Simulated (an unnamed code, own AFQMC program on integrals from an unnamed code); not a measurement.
# GaLi (singlet): AFQMC on the coupled-cluster ladder, aug-cc-pVDZ

How near does AFQMC come to the top of the ladder for GaLi (singlet)?

Method: aug-cc-pVDZ, frozen cores; program: unnamed code, Gaussian basis, and an in-house AFQMC program on its integrals; all values are calculated.

Plan: Full CI; PBE (unrestricted); r2SCAN (unrestricted); PBE0 (unrestricted); B3LYP (unrestricted); wB97M-V (unrestricted); B2PLYP (unrestricted); CCSD(T) on RHF; Full CI; CCSDT(Q) on RHF; Phaseless AFQMC, CISD trial on RHF; Phaseless AFQMC, single-determinant trial on RHF; Free-projection AFQMC, CISD trial on RHF; Phaseless AFQMC, single-determinant trial on RHF; Free-projection AFQMC, CID trial on RHF; UHF; CCSD(T) on UHF; CCSDT(Q) on UHF; Phaseless AFQMC, CISD trial on UHF; Phaseless AFQMC, single-determinant trial on UHF; Free-projection AFQMC, CISD trial on UHF; Phaseless AFQMC, single-determinant trial on UHF; Free-projection AFQMC, CID trial on UHF.

4 further runs of the same task are left out: 4 that didn't finish.

## Step 1: The geometry

The geometry is a PBE0/def2-TZVPD stationary point (not a proven minimum) of the parent state, kept for this charge and spin. No spin-orbit coupling is included. The filled d shell of Ga may be among the frozen orbitals whatever the setting's name suggests; the logs give the count.

2 atoms, charge 0, spin multiplicity 1.

Atoms are counted from 1 here; the program's logs count them from 0.

No contacts short enough for the rule that draws bonds.

## Step 2: Full CI

The input, in.yaml:

```yaml
crystal:
  periodic: [false, false, false]
  atoms:
    - {symbol: Ga, position_ang: [0.000000, 0.000000, 0.000000]}
    - {symbol: Li, position_ang: [0.000000, 0.000000, 2.808800]}
basis:
  gaussian: {orbitals: aug-cc-pVDZ}
correlation: {method: fci, electrons: outside_noble_gas}
```

Launch:

```
$ dft run in.yaml --threads 1 --pin off --events-out ev --progress --plain --max-ram 1382MiB
```

Standard output (excerpt; [...] marks lines left out):

```text
Functional definition: HF
  name "HF"
  cite "Fock, Z. Phys. 61, 126 (1930) doi:10.1007/BF01340294"
  parent pbe
[...]
1009 factors; integrals over basis functions are off by at most 1.2e-7 eV
[...]
mean field -52535.03015788 eV, -1930.6267487799 hartree, gradient 1.3e-6 eV, S^2 0.000000; 4 other end points of the search recorded, 0 dependent functions left out; unrestricted orbitals would lower it
determinant -52535.03015788 eV, -1930.6267487799 hartree, with singles and doubles -52537.05748078 eV, -1930.7012515220 hartree
determinant -52533.25049679 eV, -1930.5613474410 hartree, with singles and doubles -52535.16749311 eV, -1930.6317957562 hartree
15 core orbitals not correlated: weight in the atoms' cores, before any rotation towards them, 1.000 or more for the frozen orbitals, at most 0.000 for the correlated occupied ones
reference -52535.03015788 eV, -1930.6267487799 hartree; 2, 2 occupied and 42, 42 virtual orbitals, 1009 factors
state -52537.11848442 eV, -1930.7034933646 hartree
Total energy: -52537.11848442 eV, -1930.7034933646 hartree
```

It took 4.1 s on 1 thread of Arm Neoverse V1, shared host.

From the report: 229,396 determinants, symmetry A1.

## Step 3: PBE (unrestricted)

Edit in.yaml of step 2 so:

```diff
@@ -7,2 +7,4 @@
   gaussian: {orbitals: aug-cc-pVDZ}
-correlation: {method: fci, electrons: outside_noble_gas}
+magnetization: {spin_polarized: true, initial_magnetization: 0}
+hamiltonian: {xc: {name: PBE}}
+output: {orbitals: {seedname: orbitals}}
```

Launched as before.

Standard output (excerpt; [...] marks lines left out):

```text
Functional definition: PBE
  name "PBE"
  cite "Perdew, Burke & Ernzerhof, Phys. Rev. Lett. 77, 3865 (1996) doi:10.1103/PhysRevLett.77.3865"
  parent pbe
[...]
600 factors; their error is unknown
[...]
mean field -52571.90170708 eV, -1931.9817532203 hartree, gradient 8.1e-6 eV, S^2 0.482115; 14 other end points of the search recorded, 0 dependent functions left out
reference -52571.90175672 eV, -1931.9817550445 hartree; 17, 17 occupied and 42, 42 virtual orbitals, 600 factors
Total energy: -52571.90175672 eV, -1931.9817550445 hartree
```

Wall time 11 s (1 thread of Arm Neoverse V1, shared host).

From the report: ⟨S²⟩ of the determinant 0.482 (pure singlet: 0.00).

## Step 4: r2SCAN (unrestricted)

Edit in.yaml of step 3 so:

```diff
@@ -8,3 +8,2 @@
 magnetization: {spin_polarized: true, initial_magnetization: 0}
-hamiltonian: {xc: {name: PBE}}
-output: {orbitals: {seedname: orbitals}}
+hamiltonian: {xc: {name: r2SCAN}}
```

Launched as before.

Standard output (excerpt; [...] marks lines left out):

```text
Functional definition: r2SCAN
  name "r2SCAN"
  cite "Furness, Kaplan, Ning, Perdew & Sun, J. Phys. Chem. Lett. 11, 8208 (2020) doi:10.1021/acs.jpclett.0c02405"
  cite "Furness, Kaplan, Ning, Perdew & Sun, J. Phys. Chem. Lett. 11, 9248 (2020) doi:10.1021/acs.jpclett.0c03077"
  parent r2scan
[...]
600 factors; their error is unknown
[...]
mean field -52579.82737796 eV, -1932.2730162529 hartree, gradient 2.1e-5 eV, S^2 0.743893; 16 other end points of the search recorded, 0 dependent functions left out
reference -52579.82741177 eV, -1932.2730174953 hartree; 17, 17 occupied and 42, 42 virtual orbitals, 600 factors
Total energy: -52579.82741177 eV, -1932.2730174953 hartree
```

It took 45 s on 1 thread of Arm Neoverse V1, shared host.

From the report: ⟨S²⟩ of the determinant 0.744 (pure singlet: 0.00). The determinant is far from a pure spin state, so its energy mixes those of several spin states (harmless only where they are near-degenerate, as at dissociation).

## Step 5: PBE0 (unrestricted)

Edit in.yaml of step 4 so:

```diff
@@ -8,2 +8,3 @@
 magnetization: {spin_polarized: true, initial_magnetization: 0}
-hamiltonian: {xc: {name: r2SCAN}}
+hamiltonian: {xc: {name: PBE0}}
+output: {orbitals: {seedname: orbitals}}
```

The command is unchanged.

Standard output (excerpt; [...] marks lines left out):

```text
Functional definition: PBE0
  name "PBE0"
  cite "Adamo & Barone, J. Chem. Phys. 110, 6158 (1999) doi:10.1063/1.478522"
  cite "Perdew, Burke & Ernzerhof, Phys. Rev. Lett. 77, 3865 (1996) doi:10.1103/PhysRevLett.77.3865"
  parent pbe
[...]
609 factors; integrals over basis functions are off by at most 4.9e-4 eV
[...]
mean field -52573.01001781 eV, -1932.0224828886 hartree, gradient 1.8e-5 eV, S^2 0.532424; 9 other end points of the search recorded, 0 dependent functions left out
reference -52573.01005512 eV, -1932.0224842597 hartree; 17, 17 occupied and 42, 42 virtual orbitals, 609 factors
Total energy: -52573.01005512 eV, -1932.0224842597 hartree
```

It took 12 s on 1 thread of Arm Neoverse V1, shared host.

From the report: ⟨S²⟩ of the determinant 0.532 (pure singlet: 0.00). The determinant is far from a pure spin state, so its energy mixes those of several spin states (harmless only where they are near-degenerate, as at dissociation).

## Step 6: B3LYP (unrestricted)

Edit in.yaml of step 5 so:

```diff
@@ -8,3 +8,2 @@
 magnetization: {spin_polarized: true, initial_magnetization: 0}
-hamiltonian: {xc: {name: PBE0}}
-output: {orbitals: {seedname: orbitals}}
+hamiltonian: {xc: {name: B3LYP}}
```

The command is unchanged.

Standard output (excerpt; [...] marks lines left out):

```text
Functional definition: B3LYP
  name "B3LYP"
  cite "Stephens, Devlin, Chabalowski & Frisch, J. Phys. Chem. 98, 11623 (1994) doi:10.1021/j100096a001"
  cite "Becke, Phys. Rev. A 38, 3098 (1988) doi:10.1103/PhysRevA.38.3098"
  cite "Lee, Yang & Parr, Phys. Rev. B 37, 785 (1988) doi:10.1103/PhysRevB.37.785"
  cite "Vosko, Wilk & Nusair, Can. J. Phys. 58, 1200 (1980) doi:10.1139/p80-159"
[...]
609 factors; integrals over basis functions are off by at most 4.9e-4 eV
[...]
mean field -52582.12178471 eV, -1932.3573341457 hartree, gradient 2.1e-5 eV, S^2 0.333075; 13 other end points of the search recorded, 0 dependent functions left out
reference -52582.12199136 eV, -1932.3573417400 hartree; 17, 17 occupied and 42, 42 virtual orbitals, 609 factors
Total energy: -52582.12199136 eV, -1932.3573417400 hartree
```

Wall time 22 s (1 thread of Arm Neoverse V1, shared host).

From the report: ⟨S²⟩ of the determinant 0.333 (pure singlet: 0.00).

## Step 7: wB97M-V (unrestricted)

Edit in.yaml of step 6 so:

```diff
@@ -8,2 +8,3 @@
 magnetization: {spin_polarized: true, initial_magnetization: 0}
-hamiltonian: {xc: {name: B3LYP}}
+hamiltonian: {xc: {name: wB97M-V}}
+output: {orbitals: {seedname: orbitals}}
```

Launched as before.

Standard output (excerpt; [...] marks lines left out):

```text
Functional definition: wB97M-V
  name "wB97M-V"
  cite "Mardirossian & Head-Gordon, J. Chem. Phys. 144, 214110 (2016) doi:10.1063/1.4952647"
  cite "Becke, J. Chem. Phys. 107, 8554 (1997) doi:10.1063/1.475007"
  cite "Vydrov & Van Voorhis, J. Chem. Phys. 133, 244103 (2010) doi:10.1063/1.3521275"
  # Of w^i u^j: cxij and so on, Table III.
[...]
  gx(w, u) = 1 - cx + cx01*u + cx10*w
[...]
609 factors; integrals over basis functions are off by at most 4.9e-4 eV
234 factors; integrals over basis functions are off by at most 6.1e-5 eV
[...]
mean field -52577.38960512 eV, -1932.1834297535 hartree, gradient 3.3e-6 eV, S^2 0.000000; 2 other end points of the search recorded, 0 dependent functions left out
reference -52577.38965555 eV, -1932.1834316066 hartree; 17, 17 occupied and 42, 42 virtual orbitals, 609 factors
Total energy: -52577.38965555 eV, -1932.1834316066 hartree
```

It took 22 s on 1 thread of Arm Neoverse V1, shared host; peak memory 0.28 GiB.

From the report: ⟨S²⟩ of the determinant 0.000 (pure singlet: 0.00).

## Step 8: B2PLYP (unrestricted)

Edit in.yaml of step 7 so:

```diff
@@ -8,3 +8,3 @@
 magnetization: {spin_polarized: true, initial_magnetization: 0}
-hamiltonian: {xc: {name: wB97M-V}}
-output: {orbitals: {seedname: orbitals}}
+hamiltonian: {xc: {name: B2PLYP}}
+correlation: {electrons: outside_noble_gas}
```

Launched as before.

Standard output (excerpt; [...] marks lines left out):

```text
Functional definition: B2PLYP
  name "B2PLYP"
  cite "Grimme, J. Chem. Phys. 124, 034108 (2006) doi:10.1063/1.2148954"
  cite "Becke, Phys. Rev. A 38, 3098 (1988) doi:10.1103/PhysRevA.38.3098"
  cite "Lee, Yang & Parr, Phys. Rev. B 37, 785 (1988) doi:10.1103/PhysRevB.37.785"
[...]
609 factors; integrals over basis functions are off by at most 4.9e-4 eV
[...]
mean field -52568.26801493 eV, -1931.8482174967 hartree, gradient 2.1e-6 eV, S^2 0.555721; 11 other end points of the search recorded, 0 dependent functions left out
15 core orbitals not correlated: weight in the atoms' cores, before any rotation towards them, 1.000 or more for the frozen orbitals, at most 0.000 for the correlated occupied ones
reference -52568.26814174 eV, -1931.8482221570 hartree; 2, 2 occupied and 42, 42 virtual orbitals, 609 factors
second order -1.59641877 eV of doubles, -0.00000000 eV of singles
Total energy: -52568.69917481 eV, -1931.8640623301 hartree
```

It took 17 s on 1 thread of Arm Neoverse V1, shared host.

From the report: ⟨S²⟩ of the determinant 0.556 (pure singlet: 0.00). The determinant is far from a pure spin state, so its energy mixes those of several spin states (harmless only where they are near-degenerate, as at dissociation).

## Step 9: CCSD(T) on RHF

The input, in.yaml:

```yaml
crystal:
  periodic: [false, false, false]
  atoms:
    - {symbol: Ga, position_ang: [0.000000, 0.000000, 0.000000]}
    - {symbol: Li, position_ang: [0.000000, 0.000000, 2.808800]}
basis:
  gaussian: {orbitals: aug-cc-pVDZ}
magnetization: {spin_polarized: false}
correlation: {method: ccsd_t, electrons: outside_noble_gas, hamiltonian_folder: ham}
```

Same command.

Standard output (excerpt; [...] marks lines left out):

```text
Functional definition: HF
  name "HF"
  cite "Fock, Z. Phys. 61, 126 (1930) doi:10.1007/BF01340294"
  parent pbe
[...]
609 factors; integrals over basis functions are off by at most 4.9e-4 eV
[...]
mean field -52535.03015771 eV, -1930.6267487733 hartree, gradient 2.8e-6 eV, S^2 0.000000; 3 other end points of the search recorded, 0 dependent functions left out; unrestricted orbitals would lower it
[...]
reference -52535.03015771 eV, -1930.6267487733 hartree; 2, 2 occupied and 42, 42 virtual orbitals, 609 factors
second order -1.40562823 eV of doubles, -0.00000000 eV of singles
cycle   1  -1.99373576 eV  change   -1.3e-2 eV  update   3.0e-2
[...]
cycle  13  -2.00818769 eV  change    4.2e-7 eV  update   3.0e-6
perturbative correction -0.05629158 eV, -0.0020686774 hartree
Total energy: -52537.09463698 eV, -1930.7026169872 hartree
```

It took 2.1 s on 1 thread of Arm Neoverse V1, shared host.

From the report: correlation -2.0645 eV; T1 0.023; largest double amplitude 0.06.

This run also writes the integrals to the folder ham.

## Step 10: Full CI

The input, in.yaml:

```yaml
hamiltonian:
  integrals:
    folder: ../ham
correlation: {method: fci}
```

Launched as before.

Standard output:

```text
Functional definition: HF
  name "HF"
  cite "Fock, Z. Phys. 61, 126 (1930) doi:10.1007/BF01340294"
  parent pbe
  exchange = exact_x
  correlation = 0
reference -52535.03015771 eV, -1930.6267487733 hartree; 2, 2 occupied and 42, 42 virtual orbitals, 609 factors
state -52537.11848116 eV, -1930.7034932447 hartree
Total energy: -52537.11848116 eV, -1930.7034932447 hartree
```

Wall time 10 s (1 thread of Arm Neoverse V1, shared host).

From the report: 894,916 determinants.

## Step 11: CCSDT(Q) on RHF

The input, in.yaml:

```yaml
crystal:
  periodic: [false, false, false]
  atoms:
    - {symbol: Ga, position_ang: [0.000000, 0.000000, 0.000000]}
    - {symbol: Li, position_ang: [0.000000, 0.000000, 2.808800]}
basis:
  gaussian: {orbitals: aug-cc-pVDZ}
magnetization: {spin_polarized: false}
correlation: {method: ccsdt_q, electrons: outside_noble_gas}
```

Launched as before.

Standard output (excerpt; [...] marks lines left out):

```text
Functional definition: HF
  name "HF"
  cite "Fock, Z. Phys. 61, 126 (1930) doi:10.1007/BF01340294"
  parent pbe
[...]
1009 factors; integrals over basis functions are off by at most 1.2e-7 eV
[...]
mean field -52535.03015788 eV, -1930.6267487799 hartree, gradient 1.3e-6 eV, S^2 0.000000; 4 other end points of the search recorded, 0 dependent functions left out; unrestricted orbitals would lower it
[...]
reference -52535.03015788 eV, -1930.6267487799 hartree; 2, 2 occupied and 42, 42 virtual orbitals, 1009 factors
second order -1.40563826 eV of doubles, -0.00000000 eV of singles
cycle   1  -1.76433595 eV  change   -3.6e-1 eV  update   8.4e-2
[...]
cycle  18  -2.08049429 eV  change   -2.3e-7 eV  update   3.4e-7
perturbative correction -0.00555571 eV, -0.0002041685 hartree
Total energy: -52537.11620788 eV, -1930.7034097033 hartree
```

It took 4.9 s on 1 thread of Arm Neoverse V1, shared host.

From the report: correlation -2.0860 eV; T1 0.028; largest double amplitude 0.07.

(Part 1 of 3 ends here.)
